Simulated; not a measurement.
# C4H6AlClO2: a spread of methods and bases, part 2 of 2

Gaussian basis; the settings change from run to run.

### Step 9. PBE0/cc-pVDZ

Set apart from the defaults: atoms shaken by 0.08 Å, D3(BJ) dispersion, the search for lower states set to light.

The input, in.yaml:

```yaml
crystal:
  periodic: [false, false, false]
  atoms:
    - {symbol: C, position_ang: [0.390015, -2.380992, -0.629713]}
    - {symbol: Al, position_ang: [0.490098, -0.824746, 0.316026]}
    - {symbol: Cl, position_ang: [1.940537, -0.751977, 1.745811]}
    - {symbol: O, position_ang: [0.896628, 0.573121, -0.718697]}
    - {symbol: C, position_ang: [0.395564, 1.709361, -0.759579]}
    - {symbol: C, position_ang: [-0.965004, 2.118879, -0.026403]}
    - {symbol: C, position_ang: [-1.404107, 0.965327, 0.982162]}
    - {symbol: O, position_ang: [-0.802913, -0.120913, 1.084854]}
    - {symbol: H, position_ang: [0.108756, -3.163223, 0.042067]}
    - {symbol: H, position_ang: [-0.342757, -2.326133, -1.262401]}
    - {symbol: H, position_ang: [1.273887, -2.782838, -1.070718]}
    - {symbol: H, position_ang: [0.775142, 2.572805, -1.348027]}
    - {symbol: H, position_ang: [-1.136410, 2.920152, 0.032524]}
    - {symbol: H, position_ang: [-2.209992, 1.249544, 1.443283]}
basis:
  gaussian: {orbitals: cc-pVDZ}
hamiltonian: {xc: {name: PBE0}, dispersion: d3bj}
scf: {lower_state_search: light}
output: {forces: true}
```

On the command line:

```sh
$ dft run in.yaml --threads 2 --pin off --events-out ev --progress --plain --max-ram 32768MiB --backend cpu
```

What it wrote (excerpt; [...] marks lines left out):

```text
Functional definition: PBE0
  name "PBE0"
  cite "Adamo & Barone, J. Chem. Phys. 110, 6158 (1999) doi:10.1063/1.478522"
  cite "Perdew, Burke & Ernzerhof, Phys. Rev. Lett. 77, 3865 (1996) doi:10.1103/PhysRevLett.77.3865"
  parent pbe
[...]
1414 factors; integrals over basis functions are off by at most 9.5e-4 eV
[...]
mean field -27442.03978178 eV, -1008.4763610978 hartree, gradient 1.6e-5 eV, S^2 0.000000; 0 other end points of the search recorded, 0 dependent functions left out
[...]
reference -27442.03981586 eV, -1008.4763623501 hartree; 38, 38 occupied and 112, 112 virtual orbitals, 1414 factors
Total energy: -27442.38280249 eV, -1008.4889668763 hartree
Atom 0 at     0.390015    -2.380992    -0.629713 Å, force     3.203769    -1.253258     3.012796 eV/Å
Atom 1 at     0.490098    -0.824746     0.316026 Å, force     2.868556    -1.333399    -1.009677 eV/Å
[...]
Atom 4 at     0.395564     1.709361    -0.759579 Å, force    -5.572305     2.693224     2.356099 eV/Å
Atom 5 at    -0.965004     2.118879    -0.026403 Å, force     8.898903   -27.726941    -0.206214 eV/Å
Atom 6 at    -1.404107     0.965327     0.982162 Å, force     5.948322     4.870545    -7.394688 eV/Å
Atom 7 at    -0.802913    -0.120913     1.084854 Å, force    -4.017100     0.518082     2.175744 eV/Å
Atom 8 at     0.108756    -3.163223     0.042067 Å, force    -0.456276    -0.903390     1.048464 eV/Å
Atom 9 at    -0.342757    -2.326133    -1.262401 Å, force    -4.725609     0.164539    -4.672824 eV/Å
Atom 10 at     1.273887    -2.782838    -1.070718 Å, force     1.104821     0.032732    -0.713010 eV/Å
Atom 11 at     0.775142     2.572805    -1.348027 Å, force     0.689573    -0.714151    -0.143898 eV/Å
Atom 12 at    -1.136410     2.920152     0.032524 Å, force    -5.373294    21.620201     1.547484 eV/Å
Atom 13 at    -2.209992     1.249544     1.443283 Å, force    -5.308206     0.792812     3.863369 eV/Å
Dipole moment:    -0.703919     0.589413    -0.341358 e Å
```

Run time: 5.5 s. Hardware: 2 threads of AMD EPYC 7R13, shared host; peak memory 0.45 GiB.

Largest force 29.121 eV/Å, dipole 4.70 D.

### Step 10. LC-wPBE/STO-3G

This run has a grid of angular degree 11.

The input, in.yaml:

```yaml
crystal:
  periodic: [false, false, false]
  atoms:
    - {symbol: C, position_ang: [0.415171, -2.442574, -0.627961]}
    - {symbol: Al, position_ang: [0.656704, -0.792056, 0.351257]}
    - {symbol: Cl, position_ang: [2.088652, -0.683273, 1.913993]}
    - {symbol: O, position_ang: [0.972681, 0.648178, -0.740907]}
    - {symbol: C, position_ang: [0.365075, 1.758299, -0.681299]}
    - {symbol: C, position_ang: [-0.738712, 2.035796, 0.115121]}
    - {symbol: C, position_ang: [-1.321335, 1.059250, 0.912957]}
    - {symbol: O, position_ang: [-0.911166, -0.132723, 1.039729]}
    - {symbol: H, position_ang: [0.117305, -3.257537, 0.038032]}
    - {symbol: H, position_ang: [-0.351913, -2.352225, -1.402646]}
    - {symbol: H, position_ang: [1.343410, -2.751803, -1.117005]}
    - {symbol: H, position_ang: [0.752741, 2.546363, -1.333927]}
    - {symbol: H, position_ang: [-1.178147, 3.022309, 0.082851]}
    - {symbol: H, position_ang: [-2.223067, 1.312799, 1.478505]}
basis:
  gaussian: {orbitals: STO-3G, final_grid: {core_spheres: 5, valence_spheres: 4, degree: 11}}
hamiltonian: {xc: {name: LC-wPBE}}
output: {forces: true}
```

Same command.

What it wrote (excerpt; [...] marks lines left out):

```text
Functional definition: LC-wPBE
  name "LC-wPBE"
  cite "Vydrov & Scuseria, J. Chem. Phys. 125, 234109 (2006) doi:10.1063/1.2409292"
  cite "Heyd & Scuseria, J. Chem. Phys. 120, 7274 (2004) doi:10.1063/1.1668634"
  cite "Ernzerhof & Perdew, J. Chem. Phys. 109, 3313 (1998) doi:10.1063/1.476928"
  cite "Perdew, Burke & Ernzerhof, Phys. Rev. Lett. 77, 3865 (1996) doi:10.1103/PhysRevLett.77.3865"
  parent pbe
[...]
707 factors; integrals over basis functions are off by at most 7.2e-5 eV
312 factors; integrals over basis functions are off by at most 2.6e-6 eV
[...]
mean field -27129.21086122 eV, -996.9801103104 hartree, gradient 4.8e-5 eV, S^2 0.000000; 0 other end points of the search recorded, 0 dependent functions left out
[...]
reference -27129.21086124 eV, -996.9801103108 hartree; 38, 38 occupied and 16, 16 virtual orbitals, 707 factors
[...]
Atom 4 at     0.365075     1.758299    -0.681299 Å, force    -0.976211     1.217378     0.232710 eV/Å
Atom 5 at    -0.738712     2.035796     0.115121 Å, force    -0.416205     1.109194     0.046039 eV/Å
Atom 6 at    -1.321335     1.059250     0.912957 Å, force    -0.308946     1.493768    -0.403640 eV/Å
Atom 7 at    -0.911166    -0.132723     1.039729 Å, force     1.404311    -3.210467     0.477352 eV/Å
Atom 8 at     0.117305    -3.257537     0.038032 Å, force    -0.025987     0.037956    -0.030989 eV/Å
Atom 9 at    -0.351913    -2.352225    -1.402646 Å, force     0.006628    -0.008894     0.002914 eV/Å
Atom 10 at     1.343410    -2.751803    -1.117005 Å, force    -0.042434     0.030028    -0.015411 eV/Å
Atom 11 at     0.752741     2.546363    -1.333927 Å, force     0.196330     0.578907    -0.410347 eV/Å
Atom 12 at    -1.178147     3.022309     0.082851 Å, force    -0.111699     0.220606    -0.021459 eV/Å
Atom 13 at    -2.223067     1.312799     1.478505 Å, force    -0.600834     0.248520     0.345394 eV/Å
Dipole moment:    -0.726069     0.490072    -0.553275 e Å
```

Run time: 1.3 s. Hardware: 2 threads of AMD EPYC 7R13, shared host.

Largest force 3.537 eV/Å, dipole 4.98 D.

### Step 11. The runs in one table

```tsv
level	charge	multiplicity	geometry	functions	energy (eV)	time
wB97/cc-pVTZ-DK	-1	2	relaxed	332	-27522.012	18 s
wB97X-V/def2-mTZVP	-1	2	shaken	186	-27430.164	56 s
wB97M-V/def2-SVP	0	1	relaxed	150	-27447.843	24 s
PBE0/STO-3G	0	3	shaken	54	-27110.172	4.5 s
CCSD(T)/def2-mTZVP	0	1	relaxed, point charge	186	-27418.379	3.9 s
LC-wPBE/cc-pVTZ	0	1	relaxed	332	-27456.578	9.5 s
BHLYP/ANO-RCC-VTZP	0	1	relaxed	332	-27519.156	6 s
PBE0/cc-pVDZ	0	1	shaken	150	-27442.383	5.5 s
LC-wPBE/STO-3G	0	1	relaxed	54	-27129.211	1.3 s
```

### Step 12. Outcome

What follows sums up all 2 parts.

| quantity | value |
| --- | --- |
| runs | 9 |
| quickest | LC-wPBE/STO-3G, 1.3 s |
| slowest | wB97X-V/def2-mTZVP, 56 s |
| spread of total energies, same state and geometry | 389.9 eV |
| dipole, same state and geometry | 4.98 to 5.08 D |

**Reading.** wB97X-V/def2-mTZVP took 43 times as long as LC-wPBE/STO-3G. The jobs differ in tasks and options as well as level. The totals spread over 390 eV; they can't be compared across methods or bases. Some of these runs are scalar-relativistic and others not, which shifts the totals of all-electron atoms past neon by eV; core potentials, where a basis has them, take the core out of the total altogether. At the PBE0-D4/def2-TZVP geometry and in the same state, runs without warnings or point charges leave forces up to 3.54 eV/Å (LC-wPBE/STO-3G), against 29.1 eV/Å where the atoms were moved.
